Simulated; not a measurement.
**C₂H₄Cl₂OSi: one molecule under many settings**

Aim: run C₂H₄Cl₂OSi under a spread of inputs, and see what each costs and gives.

Computed with an electronic-structure code, Gaussian basis. Level: the settings change from run to run.

## Step 1: The geometry

The geometry comes from an earlier relaxation with PBE0-D4 in a triple-zeta def2 set; it is a stationary point, not always the lowest conformer.

SMILES `C=C[Si](O)(Cl)Cl`, 10 atoms, charge 0, spin multiplicity 1.

Atoms are counted from 1 here; the program's logs count them from 0.

Bond lengths: C1–C2 1.330 Å, C1–H7 1.086 Å, C1–H8 1.085 Å, C2–Si3 1.833 Å, C2–H9 1.087 Å, Si3–O4 1.625 Å, Si3–Cl5 2.049 Å, Si3–Cl6 2.049 Å, O4–H10 0.959 Å. Angles: C2–C1–H7 121.7°, C2–C1–H8 121.6°, H7–C1–H8 116.6°, C1–C2–Si3 122.2°, C1–C2–H9 119.5°, Si3–C2–H9 118.2°, C2–Si3–O4 108.2°, C2–Si3–Cl5 110.8°, C2–Si3–Cl6 110.8°, O4–Si3–Cl5 110.5°, O4–Si3–Cl6 110.5°, Cl5–Si3–Cl6 106.0°, Si3–O4–H10 118.7°.

## Step 2: B2GP-PLYP/cc-pVTZ-DK

Contents of in.yaml:

```yaml
crystal:
  periodic: [false, false, false]
  atoms:
    - {symbol: C, position_ang: [0.155811, -1.128492, 1.359794]}
    - {symbol: C, position_ang: [-0.533007, -0.094006, 0.886824]}
    - {symbol: Si, position_ang: [-0.149456, 0.678934, -0.730395]}
    - {symbol: O, position_ang: [1.106919, -0.115405, -1.387211]}
    - {symbol: Cl, position_ang: [-1.774437, 0.607012, -1.976149]}
    - {symbol: Cl, position_ang: [0.297118, 2.665243, -0.500778]}
    - {symbol: H, position_ang: [-0.078422, -1.580424, 2.319151]}
    - {symbol: H, position_ang: [0.981099, -1.563774, 0.805635]}
    - {symbol: H, position_ang: [-1.353857, 0.315428, 1.470785]}
    - {symbol: H, position_ang: [1.431433, 0.164185, -2.244755]}
basis:
  gaussian: {orbitals: cc-pVTZ-DK}
hamiltonian: {xc: {name: B2GP-PLYP}}
output: {forces: true}
```

Command:

```console
$ dft run in.yaml --threads 2 --pin off --events-out ev --progress --plain --max-ram 32768MiB --backend cpu
```

The log of the run (excerpt; [...] marks lines left out):

```text
Functional definition: B2GP-PLYP
  name "B2GP-PLYP"
  cite "Karton, Tarnopolsky, Lamère, Schatz & Martin, J. Phys. Chem. A 112, 12868 (2008) doi:10.1021/jp801805p"
  cite "Becke, Phys. Rev. A 38, 3098 (1988) doi:10.1103/PhysRevA.38.3098"
  cite "Lee, Yang & Parr, Phys. Rev. B 37, 785 (1988) doi:10.1103/PhysRevB.37.785"
[...]
1451 factors; integrals over basis functions are off by at most 8.2e-4 eV
[...]
mean field -37182.20563804 eV, -1366.4208541936 hartree, gradient 4.6e-6 eV, S^2 0.000000; 0 other end points of the search recorded, 0 dependent functions left out
18 core orbitals not correlated: weight in the atoms' cores, before any rotation towards them, 1.000 or more for the frozen orbitals, at most 0.000 for the correlated occupied ones
reference -37182.20577277 eV, -1366.4208591449 hartree; 18, 18 occupied and 212, 212 virtual orbitals, 1451 factors
second order -32.85053001 eV of doubles, -0.00000000 eV of singles
[...]
Total energy: -37194.03196357 eV, -1366.8554636409 hartree
Relativity: scalar
Atom 0 at     0.155811    -1.128492     1.359794 Å, force     0.178717    -0.288887     0.151068 eV/Å
Atom 1 at    -0.533007    -0.094006     0.886824 Å, force    -0.223699     0.167560     0.081733 eV/Å
Atom 2 at    -0.149456     0.678934    -0.730395 Å, force    -0.048186    -0.023932     0.101315 eV/Å
Atom 3 at     1.106919    -0.115405    -1.387211 Å, force     0.214834    -0.098713    -0.166065 eV/Å
Atom 4 at    -1.774437     0.607012    -1.976149 Å, force    -0.171811    -0.010233    -0.130086 eV/Å
Atom 5 at     0.297118     2.665243    -0.500778 Å, force     0.048246     0.207435     0.026837 eV/Å
Atom 6 at    -0.078422    -1.580424     2.319151 Å, force     0.040048     0.077579    -0.164182 eV/Å
Atom 7 at     0.981099    -1.563774     0.805635 Å, force    -0.147206     0.082872     0.091514 eV/Å
Atom 8 at    -1.353857     0.315428     1.470785 Å, force     0.140461    -0.086137    -0.077122 eV/Å
Atom 9 at     1.431433     0.164185    -2.244755 Å, force    -0.031404    -0.027544     0.084988 eV/Å
Dipole moment:     0.175070    -0.224367     0.063430 e Å
```

It took 26 s on 2 threads of AMD EPYC 7R13, shared host; peak memory 0.83 GiB.

Largest force 0.372 eV/Å, dipole 1.40 D.

## Step 3: r2SCAN0/STO-3G

Options: density fitting with def2-universal-jkfit.

in.yaml, as its differences from that of step 2:

```diff
@@ -14,4 +14,3 @@
 basis:
-  gaussian: {orbitals: cc-pVTZ-DK}
-hamiltonian: {xc: {name: B2GP-PLYP}}
-output: {forces: true}
+  gaussian: {orbitals: STO-3G, fitting: {mean_field: def2-universal-jkfit}}
+hamiltonian: {xc: {name: r2SCAN0}}
```

Same command.

The log of the run (excerpt; [...] marks lines left out):

```text
Functional definition: r2SCAN0
  name "r2SCAN0"
  cite "Bursch, Neugebauer, Ehlert & Grimme, J. Chem. Phys. 156, 134105 (2022) doi:10.1063/5.0086040"
  cite "Furness, Kaplan, Ning, Perdew & Sun, J. Phys. Chem. Lett. 11, 8208 (2020) doi:10.1021/acs.jpclett.0c02405"
  cite "Furness, Kaplan, Ning, Perdew & Sun, J. Phys. Chem. Lett. 11, 9248 (2020) doi:10.1021/acs.jpclett.0c03077"
  parent r2scan
[...]
683 factors; integrals over basis functions are off by at most 9.1e-3 eV
[...]
mean field -36691.38810540 eV, -1348.3836425572 hartree, gradient 1.0e-5 eV, S^2 0.000000; 0 other end points of the search recorded, 0 dependent functions left out
reference -36691.38811014 eV, -1348.3836427317 hartree; 36, 36 occupied and 10, 10 virtual orbitals, 683 factors
Total energy: -36691.38811014 eV, -1348.3836427317 hartree
```

It took 1.4 s on 2 threads of AMD EPYC 7R13, shared host.

## Step 4: CAM-B3LYP/aug-cc-pVTZ

Set apart from the defaults: relativity set to none, high accuracy.

in.yaml, as its differences from that of step 3:

```diff
@@ -14,3 +14,5 @@
 basis:
-  gaussian: {orbitals: STO-3G, fitting: {mean_field: def2-universal-jkfit}}
-hamiltonian: {xc: {name: r2SCAN0}}
+  gaussian: {orbitals: aug-cc-pVTZ}
+hamiltonian: {xc: {name: CAM-B3LYP}, pseudopotentials: {relativity: none}}
+accuracy: high
+output: {forces: true}
```

Command:

```console
$ dft run in.yaml --threads 2 --pin off --events-out ev --progress --plain --max-ram 32768MiB --backend cuda --devices 0, --max-vram 18GiB
```

The log of the run (excerpt; [...] marks lines left out):

```text
Functional definition: CAM-B3LYP
  name "CAM-B3LYP"
  cite "Yanai, Tew & Handy, Chem. Phys. Lett. 393, 51 (2004) doi:10.1016/j.cplett.2004.06.011"
  cite "Iikura, Tsuneda, Yanai & Hirao, J. Chem. Phys. 115, 3540 (2001) doi:10.1063/1.1383587"
  cite "Becke, Phys. Rev. A 38, 3098 (1988) doi:10.1103/PhysRevA.38.3098"
  cite "Lee, Yang & Parr, Phys. Rev. B 37, 785 (1988) doi:10.1103/PhysRevB.37.785"
  cite "Vosko, Wilk & Nusair, Can. J. Phys. 58, 1200 (1980) doi:10.1139/p80-159"
[...]
  # Exact exchange under (alpha + beta erf(omega r))/r, Becke's under what is left of 1/r.
[...]
5692 factors; integrals over basis functions are off by at most 3.6e-9 eV
978 factors; integrals over basis functions are off by at most 1.8e-9 eV
[...]
Atom 0 at     0.155811    -1.128492     1.359794 Å, force    -0.090769     0.119253    -0.038741 eV/Å
Atom 1 at    -0.533007    -0.094006     0.886824 Å, force     0.059105    -0.192189     0.185279 eV/Å
Atom 2 at    -0.149456     0.678934    -0.730395 Å, force    -0.060384    -0.099942     0.225251 eV/Å
Atom 3 at     1.106919    -0.115405    -1.387211 Å, force     0.115742    -0.022303    -0.133306 eV/Å
Atom 4 at    -1.774437     0.607012    -1.976149 Å, force    -0.161366    -0.008924    -0.147866 eV/Å
Atom 5 at     0.297118     2.665243    -0.500778 Å, force     0.059360     0.209545     0.009643 eV/Å
Atom 6 at    -0.078422    -1.580424     2.319151 Å, force     0.020856     0.051397    -0.100698 eV/Å
Atom 7 at     0.981099    -1.563774     0.805635 Å, force    -0.085336     0.045419     0.056739 eV/Å
Atom 8 at    -1.353857     0.315428     1.470785 Å, force     0.088141    -0.056195    -0.045263 eV/Å
Atom 9 at     1.431433     0.164185    -2.244755 Å, force     0.054650    -0.046061    -0.011039 eV/Å
Dipole moment:     0.164751    -0.224964     0.078730 e Å
```

Wall time 17 s (1 × H100 (card shared with other runs) with 2 threads of AMD EPYC 7R13, shared host); peak host memory 1.5 GiB.

Largest force 0.273 eV/Å, dipole 1.39 D.

## Step 5: revPBE0/def2-TZVPD

This run has charge +1, multiplicity 2, coordinates scaled by 1.12, D3(BJ) with three-body dispersion.

Contents of in.yaml:

```yaml
crystal:
  periodic: [false, false, false]
  atoms:
    - {symbol: C, position_ang: [0.174508, -1.263911, 1.522969]}
    - {symbol: C, position_ang: [-0.596968, -0.105287, 0.993242]}
    - {symbol: Si, position_ang: [-0.167391, 0.760406, -0.818043]}
    - {symbol: O, position_ang: [1.239749, -0.129254, -1.553676]}
    - {symbol: Cl, position_ang: [-1.987369, 0.679854, -2.213286]}
    - {symbol: Cl, position_ang: [0.332772, 2.985072, -0.560872]}
    - {symbol: H, position_ang: [-0.087833, -1.770075, 2.597449]}
    - {symbol: H, position_ang: [1.098831, -1.751427, 0.902312]}
    - {symbol: H, position_ang: [-1.516320, 0.353280, 1.647280]}
    - {symbol: H, position_ang: [1.603205, 0.183888, -2.514126]}
basis:
  gaussian: {orbitals: def2-TZVPD}
total_charge: 1
magnetization: {spin_polarized: true, initial_magnetization: 1}
hamiltonian: {xc: {name: revPBE0}, dispersion: d3bjatm}
output: {forces: true}
```

Launched as before.

The log of the run (excerpt; [...] marks lines left out):

```text
Functional definition: revPBE0
  name "revPBE0"
  cite "Zhang & Yang, Phys. Rev. Lett. 80, 890 (1998) doi:10.1103/PhysRevLett.80.890"
  cite "Adamo & Barone, J. Chem. Phys. 110, 6158 (1999) doi:10.1063/1.478522"
  cite "Perdew, Burke & Ernzerhof, Phys. Rev. Lett. 77, 3865 (1996) doi:10.1103/PhysRevLett.77.3865"
[...]
1648 factors; their error is unknown
[...]
mean field -37095.27628564 eV, -1363.2262594159 hartree, gradient 1.6e-5 eV, S^2 0.754711; 10 other end points of the search recorded, 0 dependent functions left out
[...]
reference -37095.27635612 eV, -1363.2262620059 hartree; 36, 35 occupied and 249, 250 virtual orbitals, 1648 factors
Total energy: -37095.81532562 eV, -1363.2460687699 hartree
Atom 0 at     0.174508    -1.263911     1.522969 Å, force     0.184694    -0.296256     0.153053 eV/Å
Atom 1 at    -0.596968    -0.105287     0.993242 Å, force    -0.201892    -0.265852     0.655285 eV/Å
Atom 2 at    -0.167391     0.760406    -0.818043 Å, force     1.401799     0.485470    -2.651262 eV/Å
Atom 3 at     1.239749    -0.129254    -1.553676 Å, force    -2.012031     2.683579    -0.957907 eV/Å
Atom 4 at    -1.987369     0.679854    -2.213286 Å, force     2.533456    -0.014218     2.300342 eV/Å
Atom 5 at     0.332772     2.985072    -0.560872 Å, force    -0.799768    -3.327741    -0.074002 eV/Å
Atom 6 at    -0.087833    -1.770075     2.597449 Å, force     0.578838     1.405840    -2.773258 eV/Å
Atom 7 at     1.098831    -1.751427     0.902312 Å, force    -2.431437     1.389362     1.483410 eV/Å
Atom 8 at    -1.516320     0.353280     1.647280 Å, force     2.384941    -1.234188    -1.635266 eV/Å
Atom 9 at     1.603205     0.183888    -2.514126 Å, force    -1.638600    -0.825996     3.499606 eV/Å
Dipole moment:     0.230780    -1.197755     1.342562 e Å
```

Run time: 12 s. Hardware: 1 × H100 (card shared with other runs) with 2 threads of AMD EPYC 7R13, shared host; peak host memory 0.89 GiB.

Largest force 3.952 eV/Å, ⟨S²⟩ 0.755.

## Step 6: B3LYP/def2-SVP

Set apart from the defaults: a grid of angular degree 47, a point charge of 2.00 e beside it, D4 dispersion, high accuracy.

Contents of in.yaml:

```yaml
crystal:
  periodic: [false, false, false]
  atoms:
    - {symbol: C, position_ang: [0.155811, -1.128492, 1.359794]}
    - {symbol: C, position_ang: [-0.533007, -0.094006, 0.886824]}
    - {symbol: Si, position_ang: [-0.149456, 0.678934, -0.730395]}
    - {symbol: O, position_ang: [1.106919, -0.115405, -1.387211]}
    - {symbol: Cl, position_ang: [-1.774437, 0.607012, -1.976149]}
    - {symbol: Cl, position_ang: [0.297118, 2.665243, -0.500778]}
    - {symbol: H, position_ang: [-0.078422, -1.580424, 2.319151]}
    - {symbol: H, position_ang: [0.981099, -1.563774, 0.805635]}
    - {symbol: H, position_ang: [-1.353857, 0.315428, 1.470785]}
    - {symbol: H, position_ang: [1.431433, 0.164185, -2.244755]}
basis:
  gaussian: {orbitals: def2-SVP, final_grid: {core_spheres: 20, valence_spheres: 16, degree: 47}, point_charges: [{charge: 2.00, position_ang: [4.992, -0.051, -0.158]}]}
hamiltonian: {xc: {name: B3LYP}, dispersion: d4}
accuracy: high
```

Command:

```console
$ dft run in.yaml --threads 2 --pin off --events-out ev --progress --plain --max-ram 32768MiB --backend cpu
```

The log of the run (excerpt; [...] marks lines left out):

```text
Functional definition: B3LYP
  name "B3LYP"
  cite "Stephens, Devlin, Chabalowski & Frisch, J. Phys. Chem. 98, 11623 (1994) doi:10.1021/j100096a001"
  cite "Becke, Phys. Rev. A 38, 3098 (1988) doi:10.1103/PhysRevA.38.3098"
  cite "Lee, Yang & Parr, Phys. Rev. B 37, 785 (1988) doi:10.1103/PhysRevB.37.785"
  cite "Vosko, Wilk & Nusair, Can. J. Phys. 58, 1200 (1980) doi:10.1139/p80-159"
[...]
2517 factors; integrals over basis functions are off by at most 1.7e-8 eV
[...]
mean field -37100.76389324 eV, -1363.4279252756 hartree, gradient 5.1e-8 eV, S^2 0.000000; 0 other end points of the search recorded, 0 dependent functions left out
reference -37100.76393512 eV, -1363.4279268146 hartree; 36, 36 occupied and 80, 80 virtual orbitals, 2517 factors
Total energy: -37101.27874364 eV, -1363.4468456790 hartree
```

Run time: 6 s. Hardware: 2 threads of AMD EPYC 7R13, shared host; peak memory 0.53 GiB.

## Step 7: B3LYP5/aug-pcseg-2

Options: atoms shaken by 0.15 Å.

Contents of in.yaml:

```yaml
crystal:
  periodic: [false, false, false]
  atoms:
    - {symbol: C, position_ang: [0.225273, -1.124109, 1.261409]}
    - {symbol: C, position_ang: [-0.384543, -0.004177, 0.830828]}
    - {symbol: Si, position_ang: [-0.033890, 0.550473, -0.401628]}
    - {symbol: O, position_ang: [1.134789, -0.087444, -1.297549]}
    - {symbol: Cl, position_ang: [-1.630809, 0.709345, -2.163107]}
    - {symbol: Cl, position_ang: [0.530024, 2.671843, -0.536074]}
    - {symbol: H, position_ang: [-0.092156, -1.469949, 2.257203]}
    - {symbol: H, position_ang: [0.716588, -1.498355, 0.756845]}
    - {symbol: H, position_ang: [-1.421788, 0.544482, 1.585935]}
    - {symbol: H, position_ang: [1.328249, 0.092882, -2.019623]}
basis:
  gaussian: {orbitals: aug-pcseg-2}
hamiltonian: {xc: {name: B3LYP5}}
output: {forces: true}
```

Command:

```console
$ dft run in.yaml --threads 2 --pin off --events-out ev --progress --plain --max-ram 32768MiB --backend cuda --devices 0, --max-vram 18GiB
```

The log of the run (excerpt; [...] marks lines left out):

```text
Functional definition: B3LYP5
  name "B3LYP5"
  cite "Stephens, Devlin, Chabalowski & Frisch, J. Phys. Chem. 98, 11623 (1994) doi:10.1021/j100096a001"
  cite "Becke, Phys. Rev. A 38, 3098 (1988) doi:10.1103/PhysRevA.38.3098"
  cite "Lee, Yang & Parr, Phys. Rev. B 37, 785 (1988) doi:10.1103/PhysRevB.37.785"
  cite "Vosko, Wilk & Nusair, Can. J. Phys. 58, 1200 (1980) doi:10.1139/p80-159"
[...]
1853 factors; their error is unknown
[...]
mean field -37100.52416461 eV, -1363.4191154111 hartree, gradient 6.3e-5 eV, S^2 0.000000; 0 other end points of the search recorded, 0 dependent functions left out
[...]
reference -37100.52448849 eV, -1363.4191273131 hartree; 36, 36 occupied and 344, 344 virtual orbitals, 1853 factors
Total energy: -37100.52448849 eV, -1363.4191273131 hartree
Atom 0 at     0.225273    -1.124109     1.261409 Å, force   -16.497143    11.961516    16.040182 eV/Å
Atom 1 at    -0.384543    -0.004177     0.830828 Å, force    -9.501810    -8.748293    24.468669 eV/Å
Atom 2 at    -0.033890     0.550473    -0.401628 Å, force     5.249622    13.339393   -25.968503 eV/Å
Atom 3 at     1.134789    -0.087444    -1.297549 Å, force    -4.426575    -5.842177    19.422581 eV/Å
Atom 4 at    -1.630809     0.709345    -2.163107 Å, force     0.924799    -0.384920     1.855590 eV/Å
Atom 5 at     0.530024     2.671843    -0.536074 Å, force    -0.465399    -1.157862     0.732522 eV/Å
Atom 6 at    -0.092156    -1.469949     2.257203 Å, force     0.679243    -0.414474    -0.677892 eV/Å
Atom 7 at     0.716588    -1.498355     0.756845 Å, force    15.530121   -11.836009   -14.673363 eV/Å
Atom 8 at    -1.421788     0.544482     1.585935 Å, force     3.619028    -1.740937    -2.348619 eV/Å
Atom 9 at     1.328249     0.092882    -2.019623 Å, force     4.888114     4.823764   -18.851168 eV/Å
Dipole moment:     0.251980    -0.780955     0.943571 e Å
```

Run time: 4.7 s. Hardware: 1 × H100 (card shared with other runs) with 2 threads of AMD EPYC 7R13, shared host; peak host memory 0.95 GiB.

Largest force 29.662 eV/Å, dipole 6.01 D.

## Step 8: wB97X-V/aug-pcseg-2

This run has charge -1, multiplicity 2, atoms shaken by 0.15 Å, a point charge of 0.50 e beside it.

Contents of in.yaml:

```yaml
crystal:
  periodic: [false, false, false]
  atoms:
    - {symbol: C, position_ang: [0.013592, -1.069358, 1.219937]}
    - {symbol: C, position_ang: [-0.317820, -0.163158, 0.793573]}
    - {symbol: Si, position_ang: [-0.119806, 0.685297, -0.759030]}
    - {symbol: O, position_ang: [1.240102, -0.171816, -1.346043]}
    - {symbol: Cl, position_ang: [-1.649373, 0.545985, -2.107687]}
    - {symbol: Cl, position_ang: [0.428469, 2.828978, -0.554663]}
    - {symbol: H, position_ang: [-0.056368, -1.582276, 2.352698]}
    - {symbol: H, position_ang: [0.896829, -1.585248, 0.709082]}
    - {symbol: H, position_ang: [-1.303399, 0.541060, 1.500806]}
    - {symbol: H, position_ang: [1.652068, -0.059450, -1.970472]}
basis:
  gaussian: {orbitals: aug-pcseg-2, point_charges: [{charge: 0.50, position_ang: [4.825, -0.981, -0.391]}]}
total_charge: -1
magnetization: {spin_polarized: true, initial_magnetization: 1}
hamiltonian: {xc: {name: wB97X-V}}
output: {forces: true}
```

Launched as before.

The log of the run:

```text
Functional definition: wB97X-V
  name "wB97X-V"
  cite "Mardirossian & Head-Gordon, Phys. Chem. Chem. Phys. 16, 9904 (2014) doi:10.1039/C3CP54374A"
  cite "Becke, J. Chem. Phys. 107, 8554 (1997) doi:10.1063/1.475007"
  cite "Vydrov & Van Voorhis, J. Chem. Phys. 133, 244103 (2010) doi:10.1063/1.3521275"
  parameter omega = 0.3/bohr
  parameter cx = 0.167
  parameter cx1 = 0.603
  parameter cx2 = 1.194
  parameter css0 = 0.556
  parameter css1 = -0.257
  parameter cos0 = 1.219
  parameter cos1 = -1.850
  parameter b = 6.0
  parameter c = 0.01
  exchange = spin_sum(e_x_unif_sr(omega)*poly(b97_u_x, 1 - cx, cx1, cx2)) + cx*exact_x_sr(omega) + exact_x_lr(omega)
  correlation = spin_sum(e_c_pw_same_spin*poly(b97_u_same, css0, css1))
      + integral(e_c_pw_opposite_spin*poly(b97_u_opposite, cos0, cos1)) + vv10(b, c)
1850 factors; their error is unknown
687 factors; integrals over basis functions are off by at most 2.9e-5 eV
mean field evaluation 1: about -37091.7200 eV, gradient 5.1e1 eV
mean field evaluation 2: about -37088.1126 eV, gradient 5.9e1 eV
mean field evaluation 4: about -37104.6905 eV, gradient 2.4e0 eV
mean field evaluation 8: about -37104.8312 eV, gradient 2.6e-1 eV
mean field evaluation 16: about -37104.9252 eV, gradient 4.2e-3 eV
a density is far from that of the atoms, so the factors are made again for it
2469 factors; integrals over basis functions are off by at most 9.4e-4 eV
691 factors; integrals over basis functions are off by at most 2.9e-5 eV
mean field evaluation 32: about -37104.9260 eV, gradient 2.7e-5 eV
mean field -37104.92599654 eV, -1363.5808797505 hartree, gradient 2.7e-5 eV, S^2 0.750054; 0 other end points of the search recorded, 0 dependent functions left out
the calculation of the forces begins
reference -37104.92599998 eV, -1363.5808798771 hartree; 37, 36 occupied and 343, 344 virtual orbitals, 2469 factors
Total energy: -37104.92599998 eV, -1363.5808798771 hartree
Atom 0 at     0.013592    -1.069358     1.219937 Å, force    14.596500   -32.183599    16.329052 eV/Å
Atom 1 at    -0.317820    -0.163158     0.793573 Å, force   -16.399625    32.302491   -10.574556 eV/Å
Atom 2 at    -0.119806     0.685297    -0.759030 Å, force     3.916553     0.593089    -2.124516 eV/Å
Atom 3 at     1.240102    -0.171816    -1.346043 Å, force   -14.174137    -2.035977    19.763201 eV/Å
Atom 4 at    -1.649373     0.545985    -2.107687 Å, force     0.058367     0.157557     0.413705 eV/Å
Atom 5 at     0.428469     2.828978    -0.554663 Å, force    -0.788625    -2.272673    -0.142896 eV/Å
Atom 6 at    -0.056368    -1.582276     2.352698 Å, force    -0.516249     1.498643    -3.091433 eV/Å
Atom 7 at     0.896829    -1.585248     0.709082 Å, force    -1.160225     0.000705     0.411457 eV/Å
Atom 8 at    -1.303399     0.541060     1.500806 Å, force     2.651770    -1.681427    -1.958991 eV/Å
Atom 9 at     1.652068    -0.059450    -1.970472 Å, force    12.390903     3.511279   -18.929390 eV/Å
Dipole moment:    -4.040721     1.372126     0.014259 e Å
```

Wall time 18 s (1 × H100 (card shared with other runs) with 2 threads of AMD EPYC 7R13, shared host); peak host memory 1.1 GiB.

Largest force 38.929 eV/Å, ⟨S²⟩ 0.750.

(Continued in part 2 of 2.)
